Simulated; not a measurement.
# One input on several machines: PBE0, Th2Ga (I4/mcm)

All times were clocked for whole runs of the program, start-up included, one run at a time with no other job on the machine: an Arm Neoverse N1 node (56 of its 64 cores, memory capped at 64 GiB); a node with eight NVIDIA H100 80GB cards and 96 AMD EPYC 7R13 cores. Times and memory are rounded to two significant figures, and ratios are formed from the unrounded values. A row is a single run, so small differences between rows aren't established. System services beside the runs took up to 2 cores (rounded up). Runs with a thread on every core shared the cores with them. Precision is the program's default, which can work at lower precision in parts of a run. Card memory is the largest of readings taken every 0.4 s, so short peaks can be missed, and it isn't given for runs under about 3 s. It shows what a run took, which needn't be the least that it can run in: the program holds more work at once where threads and free memory allow.

Commands are shown without the flags for output files and display.

The PAW files were made with PBE. For this functional the program regenerates the frozen cores at set-up.

| Quantity | Value |
| --- | --- |
| atoms | 6 |
| valence electrons | 74 |
| cell volume | 166.5 Å³ |
| cutoff (chosen by the program) | 420 eV |
| k mesh | 3×3×3 |
| k points solved | 6 |
| symmetry operations used (translations within a supercell counted) | 16 |
| plane waves at Γ | 3241 |
| dense FFT grid | 45×45×45 |
| bands at the start | 45 |
| spin | none |
| first density | atoms corrected by the program's trained network |

Input:

```yaml
crystal:
  lattice:
    - [-3.740500, 3.740500, 2.975000]
    - [3.740500, -3.740500, 2.975000]
    - [3.740500, 3.740500, -2.975000]
  atoms:
    - { symbol: Th, position: [0.159400, 0.659400, 0.818800] }
    - { symbol: Th, position: [0.659400, 0.840600, 0.500000] }
    - { symbol: Th, position: [0.840600, 0.340600, 0.181200] }
    - { symbol: Th, position: [0.340600, 0.159400, 0.500000] }
    - { symbol: Ga, position: [0.750000, 0.750000, 0.000000] }
    - { symbol: Ga, position: [0.250000, 0.250000, 0.000000] }
kpoints:
  mp_grid: { grid: [3, 3, 3] }
hamiltonian:
  xc: pbe0
scf:
  occupations: { method: cold, width: 0.15 }
output: { forces: true }
```

The log of this input tells: exchange on 24×24×24 points. «exchange on a×b×c points»: exact exchange forms its pair densities on this grid and not on the dense one, without the augmentation charges, which are treated apart.

| machine share | command | wall time | SCF clock | outside it | CPU time | SCF iterations | exchange cycles | threads | the cards share | host memory (GiB) | fullest card (GiB) | remarks |
| --- | --- | --- | --- | --- | --- | --- | --- | --- | --- | --- | --- | --- |
| 1 × H100 | dft run input.yaml --backend cuda --devices 1 | 6.0 s | 2.9 s | 3.1 s | 35 s | 45 | 5 | 48 |  | 1.6 | 10 | band table 0.39 s |
| 2 × H100 | dft run input.yaml --backend cuda --devices 2 | 6.8 s | 3.1 s | 3.7 s | 45 s | 46 | 5 | 2×48 | k points | 1.9 | 7.2 | band table 0.42 s |
| 56 threads, Neoverse N1 | taskset -c 8-63 dft run input.yaml --backend cpu --max-ram 64GiB | 12 s | 9.3 s | 2.5 s | 5.4 min | 46 | 5 | 56 |  | 2.2 |  | band table 0.75 s |
| 6 × H100 (the program's choice) | dft run input.yaml --backend cuda --devices 8 | 10 s | 3.7 s | 6.4 s | 43 s | 46 | 5 | 6×16 | k points | 2.5 | 5.5 | band table 0.82 s |

The SCF clock is the program's own. It runs from the start of the first SCF loop to the final result and holds forces, stress, later SCFs and response steps. Outside it lie start-up, exit and the set-up ahead of the first loop, which depends on the cell and the method.

SCF iterations are those that the program logged, summed over all steps and exchange cycles of a run; an SCF made in search of a lower state can go uncounted. A hybrid's count includes the PBE SCF that it starts from.

«band table a s»: behind the SCF the program solved its bands further for a band table, asked for or not, which took a s of the SCF clock (told where that is 5 % of it or more). Threads written as a×b are a pools of b host workers, as the log lists them; the log's own count of threads can differ.

Among these rows the slowest by wall time (56 threads, Neoverse N1) takes 2.0 times as long as the fastest (1 × H100). Up to 63 % of a wall time lies outside the SCF clock (6 × H100 (the program's choice)), so the wall times show the speed at the clocked work only in part. On the SCF clock alone the slowest (56 threads, Neoverse N1) takes 3.2 times as long as the fastest (1 × H100).

Problem. How long does the same input take on 4 × H100 (dft run input.yaml --backend cuda --devices 4)?

Solution. 8.6 s, in 45 SCF iterations, 1.4 times the time on 1 × H100; peak host memory 2.2 GiB, 5.5 GiB on the fullest card. Of the wall time 3.5 s is on the SCF clock and 5.1 s outside. On the SCF clock alone it is 1.2 times that on 1 × H100 (3.5 s against 2.9 s). It made 5 exchange cycles. The cards share k points, with 4 pools of 24 host workers by the log's list (its own count of threads can differ). Remarks: band table 0.68 s.
